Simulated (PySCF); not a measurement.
# Ways to converge the SCF of TlF⁻

Do solver options change the result for TlF⁻, or only the number of cycles?

The runs use PySCF 2.14.0; each script names its method and basis.

5 further runs of the same task are left out: 2 for a known fault of the program, 3 that didn't finish.

## Step 1: Where the work starts

TlF⁻: 2 atoms, charge -1, spin multiplicity 2.

Bond lengths: Tl1–F2 1.931 Å.

## Step 2: The base run

Input file input.py:

```python
from pyscf import gto, scf

mol = gto.M(
    atom='Tl 0 0 0; F 0 0 1.931',
    basis='crenbl',
    ecp={'Tl': 'crenbl', 'F': 'crenbl'},
    charge=-1,
    spin=1,
    verbose=4,
)
mf = scf.ROHF(mol)
mf.kernel()
mf.mulliken_pop()
mf.dip_moment()
print('orbital energies (hartree):', mf.mo_energy[..., max(0, mol.nelec[1]-3):mol.nelec[0]+3].round(4))
```

Command:

```console
$ OMP_NUM_THREADS=1 python input.py
```

The log of this run is left out.

Base result: E(SCF) = -73.979638 Eh, 10 cycles.

The bond length is a typed value, not an optimised one. The dipole of an ion depends on the origin.

## Step 3: Convergence threshold 1e-11 hartree

Edit 1 changes convergence threshold: default → 1e-11 hartree.

input.py: that of step 2 with these lines changed.

```diff
@@ -11,2 +11,3 @@
 mf = scf.ROHF(mol)
+mf.conv_tol = 1e-11
 mf.kernel()
```

Command:

```console
$ OMP_NUM_THREADS=1 python input.py
```

The program printed (excerpt; [...] marks lines left out):

```text
[lines on the frontier levels of each cycle are left out]
PySCF version 2.14.0

[INPUT] verbose = 4
[INPUT] num. atoms = 2
[INPUT] num. electrons = 21
[INPUT] charge = -1
[INPUT] spin (= nelec alpha-beta = 2S) = 1
[INPUT] symmetry False subgroup None
[INPUT] Mole.unit = angstrom
[INPUT] Symbol           X                Y                Z      unit          X                Y                Z       unit  Magmom
[INPUT]  1 Tl     0.000000000000   0.000000000000   0.000000000000 AA    0.000000000000   0.000000000000   0.000000000000 Bohr   0.0
[INPUT]  2 F      0.000000000000   0.000000000000   1.931000000000 AA    0.000000000000   0.000000000000   3.649061146535 Bohr   0.0

nuclear repulsion = 24.9379213846297
number of shells = 18
number of NR pGTOs = 48
number of NR cGTOs = 48
basis = crenbl
ecp = {'Tl': 'crenbl', 'F': 'crenbl'}

******** <class 'pyscf.scf.rohf.ROHF'> ********
method = ROHF
initial guess = minao
damping factor = 0
level_shift factor = 0
DIIS = <class 'pyscf.scf.diis.CDIIS'>
diis_start_cycle = 1
diis_space = 8
diis_damp = 0
SCF conv_tol = 1e-11
SCF conv_tol_grad = None
SCF max_cycles = 50
direct_scf = True
direct_scf_tol = 1e-13
num. doubly occ = 10  num. singly occ = 1
Set gradient conv threshold to 3.16228e-06
init E= -64.8683084793372

cycle= 1 E= -73.6748731202332  delta_E= -8.81  |g|=  1.2  |ddm|= 1.74
cycle= 2 E= -73.9019477813532  delta_E= -0.227  |g|= 0.689  |ddm|= 2.19
cycle= 3 E= -73.978472744705  delta_E= -0.0765  |g|= 0.075  |ddm|= 0.399
cycle= 4 E= -73.979462166517  delta_E= -0.000989  |g|= 0.0286  |ddm|= 0.0505
cycle= 5 E= -73.9796242693815  delta_E= -0.000162  |g|= 0.00374  |ddm|= 0.0314
cycle= 6 E= -73.9796368464422  delta_E= -1.26e-05  |g|= 0.000903  |ddm|= 0.0144
cycle= 7 E= -73.9796375276688  delta_E= -6.81e-07  |g|= 0.000314  |ddm|= 0.00231
cycle= 8 E= -73.9796376386144  delta_E= -1.11e-07  |g|= 6.78e-05  |ddm|= 0.000852
cycle= 9 E= -73.9796376422386  delta_E= -3.62e-09  |g|= 9.72e-06  |ddm|= 0.000128
cycle= 10 E= -73.9796376423078  delta_E= -6.92e-11  |g|= 1.83e-06  |ddm|= 2.15e-05
cycle= 11 E= -73.9796376423114  delta_E= -3.55e-12  |g|= 3.75e-07  |ddm|= 5.96e-06
Extra cycle  E= -73.9796376423114  delta_E= -5.68e-14  |g|= 1.88e-07  |ddm|= 5e-07
converged SCF energy = -73.9796376423114
 ** Mulliken pop  **
pop of  0 Tl 6s          -0.48341
pop of  0 Tl 7s           1.08083
pop of  0 Tl 8s           1.34638
pop of  0 Tl 6px         -0.01042
pop of  0 Tl 6py         -0.00109
pop of  0 Tl 6pz         -0.01208
pop of  0 Tl 7px          0.26818
pop of  0 Tl 7py          0.03236
pop of  0 Tl 7pz          0.21215
pop of  0 Tl 8px          0.72599
pop of  0 Tl 8py          0.03938
pop of  0 Tl 8pz          0.03719
pop of  0 Tl 5dxy         0.94364
pop of  0 Tl 5dyz         0.95402
pop of  0 Tl 5dz^2        0.96225
pop of  0 Tl 5dxz         0.95610
pop of  0 Tl 5dx2-y2      0.94358
pop of  0 Tl 6dxy         0.85813
pop of  0 Tl 6dyz         0.85820
pop of  0 Tl 6dz^2        0.85471
pop of  0 Tl 6dxz         0.85625
pop of  0 Tl 6dx2-y2      0.85812
pop of  0 Tl 7dxy         0.19142
pop of  0 Tl 7dyz         0.19142
pop of  0 Tl 7dz^2        0.17970
pop of  0 Tl 7dxz         0.18834
pop of  0 Tl 7dx2-y2      0.19141
pop of  0 Tl 8dxy         0.00683
pop of  0 Tl 8dyz         0.02506
pop of  0 Tl 8dz^2        0.01020
pop of  0 Tl 8dxz         0.03817
pop of  0 Tl 8dx2-y2      0.00695
pop of  1 F 2s           -0.05729
pop of  1 F 3s            0.96602
pop of  1 F 4s            0.52723
pop of  1 F 5s            0.54329
pop of  1 F 2px           0.03541
pop of  1 F 2py           0.03443
pop of  1 F 2pz           0.03352
pop of  1 F 3px           0.36300
pop of  1 F 3py           0.35336
pop of  1 F 3pz           0.34186
pop of  1 F 4px           0.87057
pop of  1 F 4py           0.85234
pop of  1 F 4pz           0.84573
pop of  1 F 5px           0.67904
pop of  1 F 5py           0.68987
pop of  1 F 5pz           0.61165
 ** Mulliken atomic charges  **
charge of    0Tl =     -0.30997
charge of    1F =     -0.69003

WARN: System has nonzero charge -1; the dipole moment is origin-dependent.
Location of origin: [0. 0. 0.]

Dipole moment(X, Y, Z, Debye):  0.00000,  0.00000, -2.58455
orbital energies (hartree): [-0.3455 -0.341  -0.1574  0.1365  0.2124  0.2674  0.396 ]
```

Run time: 0.54 s. Hardware: 1 thread of Intel Xeon 6975P-C, shared host.

Result: E(SCF) = -73.979638 Eh (no change), 11 cycles.

## Step 4: Initial guess huckel

Edit 2 changes initial guess: minao → huckel.

input.py: that of step 2 with these lines changed.

```diff
@@ -11,2 +11,3 @@
 mf = scf.ROHF(mol)
+mf.init_guess = 'huckel'
 mf.kernel()
```

Command:

```console
$ OMP_NUM_THREADS=1 python input.py
```

The program printed:

```text
PySCF version 2.14.0

[INPUT] verbose = 4
[INPUT] num. atoms = 2
[INPUT] num. electrons = 21
[INPUT] charge = -1
[INPUT] spin (= nelec alpha-beta = 2S) = 1
[INPUT] symmetry False subgroup None
[INPUT] Mole.unit = angstrom
[INPUT] Symbol           X                Y                Z      unit          X                Y                Z       unit  Magmom
[INPUT]  1 Tl     0.000000000000   0.000000000000   0.000000000000 AA    0.000000000000   0.000000000000   0.000000000000 Bohr   0.0
[INPUT]  2 F      0.000000000000   0.000000000000   1.931000000000 AA    0.000000000000   0.000000000000   3.649061146535 Bohr   0.0

nuclear repulsion = 24.9379213846297
number of shells = 18
number of NR pGTOs = 48
number of NR cGTOs = 48
basis = crenbl
ecp = {'Tl': 'crenbl', 'F': 'crenbl'}

******** <class 'pyscf.scf.rohf.ROHF'> ********
method = ROHF
initial guess = huckel
damping factor = 0
level_shift factor = 0
DIIS = <class 'pyscf.scf.diis.CDIIS'>
diis_start_cycle = 1
diis_space = 8
diis_damp = 0
SCF conv_tol = 1e-09
SCF conv_tol_grad = None
SCF max_cycles = 50
direct_scf = True
direct_scf_tol = 1e-13
num. doubly occ = 10  num. singly occ = 1
Set gradient conv threshold to 3.16228e-05
Initial guess from on-the-fly Huckel, doi:10.1021/acs.jctc.8b01089.
Initial guess from on-the-fly Huckel, doi:10.1021/acs.jctc.8b01089.
Spherically averaged atomic HF for {'Tl', 'F'}

******** <class 'pyscf.scf.atom_hf.AtomSphAverageRHF'> ********
method = AtomSphAverageRHF
initial guess = minao
damping factor = 0
level_shift factor = 0
DIIS = <class 'pyscf.scf.diis.CDIIS'>
diis_start_cycle = 1
diis_space = 8
diis_damp = 0
SCF conv_tol = 1e-09
SCF conv_tol_grad = None
SCF max_cycles = 50
direct_scf = True
direct_scf_tol = 1e-13
atom = Tl
Set gradient conv threshold to 3.16228e-05
Initial guess from minao.
init E= -46.9864999481553
cycle= 1 E= -49.7796728395611  delta_E= -2.79  |g|=    0  |ddm|= 1.97
cycle= 2 E= -49.9427739906514  delta_E= -0.163  |g|=    0  |ddm|= 2.18
cycle= 3 E= -49.9788207434961  delta_E= -0.036  |g|=    0  |ddm|= 0.502
cycle= 4 E= -49.9788351984497  delta_E= -1.45e-05  |g|=    0  |ddm|= 0.0177
cycle= 5 E= -49.9788359302822  delta_E= -7.32e-07  |g|=    0  |ddm|= 0.01
cycle= 6 E= -49.9788359418066  delta_E= -1.15e-08  |g|=    0  |ddm|= 0.000202
cycle= 7 E= -49.978835941814  delta_E= -7.35e-12  |g|=    0  |ddm|= 4.31e-06
Extra cycle  E= -49.9788359418143  delta_E= -3.06e-13  |g|=    0  |ddm|= 2.31e-06
Atomic HF for atom  Tl  converged. SCF energy = -49.9788359418143

******** <class 'pyscf.scf.atom_hf.AtomSphAverageRHF'> ********
method = AtomSphAverageRHF
initial guess = minao
damping factor = 0
level_shift factor = 0
DIIS = <class 'pyscf.scf.diis.CDIIS'>
diis_start_cycle = 1
diis_space = 8
diis_damp = 0
SCF conv_tol = 1e-09
SCF conv_tol_grad = None
SCF max_cycles = 50
direct_scf = True
direct_scf_tol = 1e-13
atom = F
Set gradient conv threshold to 3.16228e-05
Initial guess from minao.
init E= -17.6819904356732
cycle= 1 E= -23.4918627437504  delta_E= -5.81  |g|=    0  |ddm|= 0.67
cycle= 2 E= -23.4933506440698  delta_E= -0.00149  |g|=    0  |ddm|= 0.0677
cycle= 3 E= -23.4933918439449  delta_E= -4.12e-05  |g|=    0  |ddm|= 0.00947
cycle= 4 E= -23.4933981147405  delta_E= -6.27e-06  |g|=    0  |ddm|= 0.00328
cycle= 5 E= -23.4933983006565  delta_E= -1.86e-07  |g|=    0  |ddm|= 0.000665
cycle= 6 E= -23.4933983008489  delta_E= -1.92e-10  |g|=    0  |ddm|= 5.16e-05
Extra cycle  E= -23.4933983008489  delta_E= -4.97e-14  |g|=    0  |ddm|= 5.9e-07
Atomic HF for atom  F  converged. SCF energy = -23.4933983008489

[... the frontier-level lines of each cycle are left out ...]



init E= -73.8183938126473
cycle= 1 E= -73.9095506736727  delta_E= -0.0912  |g|= 0.683  |ddm|= 0.837
cycle= 2 E= -73.9437710414949  delta_E= -0.0342  |g|= 0.518  |ddm|= 0.372
cycle= 3 E= -73.9794964589051  delta_E= -0.0357  |g|= 0.0208  |ddm|= 0.157
cycle= 4 E= -73.9796279090839  delta_E= -0.000131  |g|= 0.00357  |ddm|= 0.0274
cycle= 5 E= -73.9796373508377  delta_E= -9.44e-06  |g|= 0.000795  |ddm|= 0.00912
cycle= 6 E= -73.9796376127132  delta_E= -2.62e-07  |g|= 0.00027  |ddm|= 0.00126
cycle= 7 E= -73.9796376411079  delta_E= -2.84e-08  |g|= 3.98e-05  |ddm|= 0.000267
cycle= 8 E= -73.9796376422527  delta_E= -1.14e-09  |g|= 8.4e-06  |ddm|= 7.3e-05
cycle= 9 E= -73.9796376423043  delta_E= -5.16e-11  |g|= 2.16e-06  |ddm|= 1.53e-05
Extra cycle  E= -73.97963764231  delta_E= -5.66e-12  |g|= 1.08e-06  |ddm|= 4.33e-06
converged SCF energy = -73.97963764231
 ** Mulliken pop  **
pop of  0 Tl 6s          -0.48341
pop of  0 Tl 7s           1.08083
pop of  0 Tl 8s           1.34638
pop of  0 Tl 6px         -0.01044
pop of  0 Tl 6py         -0.00107
pop of  0 Tl 6pz         -0.01208
pop of  0 Tl 7px          0.26866
pop of  0 Tl 7py          0.03188
pop of  0 Tl 7pz          0.21215
pop of  0 Tl 8px          0.72739
pop of  0 Tl 8py          0.03798
pop of  0 Tl 8pz          0.03718
pop of  0 Tl 5dxy         0.94364
pop of  0 Tl 5dyz         0.95402
pop of  0 Tl 5dz^2        0.96225
pop of  0 Tl 5dxz         0.95610
pop of  0 Tl 5dx2-y2      0.94358
pop of  0 Tl 6dxy         0.85813
pop of  0 Tl 6dyz         0.85821
pop of  0 Tl 6dz^2        0.85471
pop of  0 Tl 6dxz         0.85625
pop of  0 Tl 6dx2-y2      0.85812
pop of  0 Tl 7dxy         0.19142
pop of  0 Tl 7dyz         0.19143
pop of  0 Tl 7dz^2        0.17970
pop of  0 Tl 7dxz         0.18833
pop of  0 Tl 7dx2-y2      0.19141
pop of  0 Tl 8dxy         0.00683
pop of  0 Tl 8dyz         0.02504
pop of  0 Tl 8dz^2        0.01020
pop of  0 Tl 8dxz         0.03820
pop of  0 Tl 8dx2-y2      0.00696
pop of  1 F 2s           -0.05729
pop of  1 F 3s            0.96602
pop of  1 F 4s            0.52723
pop of  1 F 5s            0.54329
pop of  1 F 2px           0.03542
pop of  1 F 2py           0.03443
pop of  1 F 2pz           0.03352
pop of  1 F 3px           0.36301
pop of  1 F 3py           0.35334
pop of  1 F 3pz           0.34186
pop of  1 F 4px           0.87061
pop of  1 F 4py           0.85230
pop of  1 F 4pz           0.84573
pop of  1 F 5px           0.67902
pop of  1 F 5py           0.68989
pop of  1 F 5pz           0.61165
 ** Mulliken atomic charges  **
charge of    0Tl =     -0.30997
charge of    1F =     -0.69003

WARN: System has nonzero charge -1; the dipole moment is origin-dependent.
Location of origin: [0. 0. 0.]

Dipole moment(X, Y, Z, Debye): -0.00000, -0.00000, -2.58456
orbital energies (hartree): [-0.3455 -0.341  -0.1574  0.1365  0.2124  0.2674  0.396 ]
```

Run time: 0.51 s. Hardware: 1 thread of Intel Xeon 6975P-C, shared host.

This run: E(SCF) = -73.979638 Eh (no change), 9 cycles.

## Step 5: Convergence threshold 1e-16 hartree

Edit 3 changes convergence threshold: default → 1e-16 hartree.

input.py: that of step 2 with these lines changed.

```diff
@@ -11,2 +11,3 @@
 mf = scf.ROHF(mol)
+mf.conv_tol = 1e-16
 mf.kernel()
```

Command:

```console
$ OMP_NUM_THREADS=1 python input.py
```

The program printed:

```text
PySCF version 2.14.0

[INPUT] verbose = 4
[INPUT] num. atoms = 2
[INPUT] num. electrons = 21
[INPUT] charge = -1
[INPUT] spin (= nelec alpha-beta = 2S) = 1
[INPUT] symmetry False subgroup None
[INPUT] Mole.unit = angstrom
[INPUT] Symbol           X                Y                Z      unit          X                Y                Z       unit  Magmom
[INPUT]  1 Tl     0.000000000000   0.000000000000   0.000000000000 AA    0.000000000000   0.000000000000   0.000000000000 Bohr   0.0
[INPUT]  2 F      0.000000000000   0.000000000000   1.931000000000 AA    0.000000000000   0.000000000000   3.649061146535 Bohr   0.0

nuclear repulsion = 24.9379213846297
number of shells = 18
number of NR pGTOs = 48
number of NR cGTOs = 48
basis = crenbl
ecp = {'Tl': 'crenbl', 'F': 'crenbl'}

******** <class 'pyscf.scf.rohf.ROHF'> ********
method = ROHF
initial guess = minao
damping factor = 0
level_shift factor = 0
DIIS = <class 'pyscf.scf.diis.CDIIS'>
diis_start_cycle = 1
diis_space = 8
diis_damp = 0
SCF conv_tol = 1e-16
SCF conv_tol_grad = None
SCF max_cycles = 50
direct_scf = True
direct_scf_tol = 1e-13
num. doubly occ = 10  num. singly occ = 1
Set gradient conv threshold to 1e-08
init E= -64.8683084793372

WARN: HOMO -0.290077214367304 >= LUMO -0.290077214367302

cycle= 1 E= -73.6748731202332  delta_E= -8.81  |g|=  1.2  |ddm|= 1.74
  HOMO = 0.213260415583431  LUMO = 0.248472286764497  gap/eV = 0.95816
cycle= 2 E= -73.9019477813532  delta_E= -0.227  |g|= 0.689  |ddm|= 2.19
  HOMO = 0.153682027402657  LUMO = 0.219740385370335  gap/eV = 1.79754
cycle= 3 E= -73.978472744705  delta_E= -0.0765  |g|= 0.075  |ddm|= 0.399
  HOMO = 0.138809504884331  LUMO = 0.213224833161878  gap/eV = 2.02494
cycle= 4 E= -73.979462166517  delta_E= -0.000989  |g|= 0.0286  |ddm|= 0.0505
  HOMO = 0.136493832428567  LUMO = 0.212452532900876  gap/eV = 2.06694
cycle= 5 E= -73.9796242693815  delta_E= -0.000162  |g|= 0.00374  |ddm|= 0.0314
  HOMO = 0.136555008449835  LUMO = 0.212377685883378  gap/eV = 2.06324
cycle= 6 E= -73.9796368464422  delta_E= -1.26e-05  |g|= 0.000903  |ddm|= 0.0144
  HOMO = 0.136527232960257  LUMO = 0.212348233952439  gap/eV = 2.06319
cycle= 7 E= -73.9796375276688  delta_E= -6.81e-07  |g|= 0.000314  |ddm|= 0.00231
  HOMO = 0.136524506073667  LUMO = 0.21235270039369  gap/eV = 2.06339
cycle= 8 E= -73.9796376386144  delta_E= -1.11e-07  |g|= 6.78e-05  |ddm|= 0.000852
  HOMO = 0.136536411231901  LUMO = 0.212359345065635  gap/eV = 2.06325
cycle= 9 E= -73.9796376422386  delta_E= -3.62e-09  |g|= 9.72e-06  |ddm|= 0.000128
  HOMO = 0.136534151445197  LUMO = 0.212357927807633  gap/eV = 2.06327
cycle= 10 E= -73.9796376423078  delta_E= -6.92e-11  |g|= 1.83e-06  |ddm|= 2.15e-05
  HOMO = 0.136534038749892  LUMO = 0.212357789904067  gap/eV = 2.06327
cycle= 11 E= -73.9796376423114  delta_E= -3.55e-12  |g|= 3.75e-07  |ddm|= 5.96e-06
  HOMO = 0.136534011476484  LUMO = 0.21235776032506  gap/eV = 2.06327
cycle= 12 E= -73.9796376423114  delta_E= -2.84e-14  |g|= 1.19e-07  |ddm|= 6.64e-07
  HOMO = 0.136534018561327  LUMO = 0.21235776256851  gap/eV = 2.06327
cycle= 13 E= -73.9796376423115  delta_E= -8.53e-14  |g|= 3.17e-08  |ddm|= 1.52e-07
  HOMO = 0.136534019065188  LUMO = 0.212357762564261  gap/eV = 2.06327
cycle= 14 E= -73.9796376423114  delta_E= 8.53e-14  |g|= 2.18e-08  |ddm|= 2.37e-08
  HOMO = 0.136534019467027  LUMO = 0.212357762679741  gap/eV = 2.06327
cycle= 15 E= -73.9796376423114  delta_E= -5.68e-14  |g|= 1.69e-08  |ddm|= 1.13e-08
  HOMO = 0.136534019573292  LUMO = 0.212357762692296  gap/eV = 2.06327
cycle= 16 E= -73.9796376423113  delta_E= 1.71e-13  |g|= 1.48e-08  |ddm|= 8.79e-09
  HOMO = 0.136534020504268  LUMO = 0.212357762976234  gap/eV = 2.06327
cycle= 17 E= -73.9796376423112  delta_E= 5.68e-14  |g|= 5.72e-09  |ddm|= 2.94e-08
  HOMO = 0.136534020567372  LUMO = 0.212357762996576  gap/eV = 2.06327
cycle= 18 E= -73.9796376423115  delta_E= -2.84e-13  |g|= 3.85e-09  |ddm|= 2.76e-09
  HOMO = 0.136534020222392  LUMO = 0.212357762717775  gap/eV = 2.06327
cycle= 19 E= -73.9796376423113  delta_E= 1.71e-13  |g|= 4.3e-09  |ddm|= 8.8e-09
  HOMO = 0.13653402020397  LUMO = 0.212357762831531  gap/eV = 2.06327
cycle= 20 E= -73.9796376423114  delta_E= -8.53e-14  |g|= 5.88e-09  |ddm|= 7.36e-09
  HOMO = 0.136534020281483  LUMO = 0.21235776291561  gap/eV = 2.06327
cycle= 21 E= -73.9796376423114  delta_E=    0  |g|= 5.34e-09  |ddm|= 1.93e-09
  HOMO = 0.136534020711861  LUMO = 0.212357763120947  gap/eV = 2.06327
Extra cycle  E= -73.9796376423113  delta_E= 1.42e-13  |g|= 2.42e-09  |ddm|= 8.19e-09
converged SCF energy = -73.9796376423113
 ** Mulliken pop  **
pop of  0 Tl 6s          -0.48341
pop of  0 Tl 7s           1.08083
pop of  0 Tl 8s           1.34638
pop of  0 Tl 6px         -0.01042
pop of  0 Tl 6py         -0.00109
pop of  0 Tl 6pz         -0.01208
pop of  0 Tl 7px          0.26818
pop of  0 Tl 7py          0.03236
pop of  0 Tl 7pz          0.21215
pop of  0 Tl 8px          0.72599
pop of  0 Tl 8py          0.03938
pop of  0 Tl 8pz          0.03719
pop of  0 Tl 5dxy         0.94364
pop of  0 Tl 5dyz         0.95402
pop of  0 Tl 5dz^2        0.96225
pop of  0 Tl 5dxz         0.95610
pop of  0 Tl 5dx2-y2      0.94358
pop of  0 Tl 6dxy         0.85813
pop of  0 Tl 6dyz         0.85820
pop of  0 Tl 6dz^2        0.85471
pop of  0 Tl 6dxz         0.85625
pop of  0 Tl 6dx2-y2      0.85812
pop of  0 Tl 7dxy         0.19142
pop of  0 Tl 7dyz         0.19142
pop of  0 Tl 7dz^2        0.17970
pop of  0 Tl 7dxz         0.18834
pop of  0 Tl 7dx2-y2      0.19141
pop of  0 Tl 8dxy         0.00683
pop of  0 Tl 8dyz         0.02506
pop of  0 Tl 8dz^2        0.01020
pop of  0 Tl 8dxz         0.03817
pop of  0 Tl 8dx2-y2      0.00695
pop of  1 F 2s           -0.05729
pop of  1 F 3s            0.96602
pop of  1 F 4s            0.52723
pop of  1 F 5s            0.54329
pop of  1 F 2px           0.03541
pop of  1 F 2py           0.03443
pop of  1 F 2pz           0.03352
pop of  1 F 3px           0.36300
pop of  1 F 3py           0.35336
pop of  1 F 3pz           0.34186
pop of  1 F 4px           0.87057
pop of  1 F 4py           0.85234
pop of  1 F 4pz           0.84573
pop of  1 F 5px           0.67904
pop of  1 F 5py           0.68987
pop of  1 F 5pz           0.61165
 ** Mulliken atomic charges  **
charge of    0Tl =     -0.30997
charge of    1F =     -0.69003

WARN: System has nonzero charge -1; the dipole moment is origin-dependent.
Location of origin: [0. 0. 0.]

Dipole moment(X, Y, Z, Debye):  0.00000, -0.00000, -2.58455
orbital energies (hartree): [-0.3455 -0.341  -0.1574  0.1365  0.2124  0.2674  0.396 ]
```

Run time: 0.57 s. Hardware: 1 thread of Intel Xeon 6975P-C, shared host.

Result: E(SCF) = -73.979638 Eh (no change), 21 cycles.

## Step 6: All runs together

```csv
run,E(SCF) (hartree),from base (eV),cycles
base,-73.979638,0,10
convergence threshold 1e-11 hartree,-73.979638,0.0000,11
initial guess huckel,-73.979638,0.0000,9
convergence threshold 1e-16 hartree,-73.979638,0.0000,21
```

Wall time on 1 thread of Intel Xeon 6975P-C, shared host, start-up included: base 0.58 s; convergence threshold 1e-11 hartree 0.54 s; initial guess huckel 0.51 s; convergence threshold 1e-16 hartree 0.57 s.

Distance from each run's final energy (log10 hartree) by cycle:

```csv
run,cycle 1,cycle 2,cycle 3,cycle 5,cycle 8,cycle 12
base,-0.5,-1.1,-2.9,-4.9,-8.4,done
convergence threshold 1e-11 hartree,-0.5,-1.1,-2.9,-4.9,-8.4,done
initial guess huckel,-1.2,-1.4,-3.9,-6.5,-10.2,done
convergence threshold 1e-16 hartree,-0.5,-1.1,-2.9,-4.9,-8.4,< -11
```

What this shows: No change of the SCF energy comes from convergence threshold 1e-11 hartree or initial guess huckel or convergence threshold 1e-16 hartree.
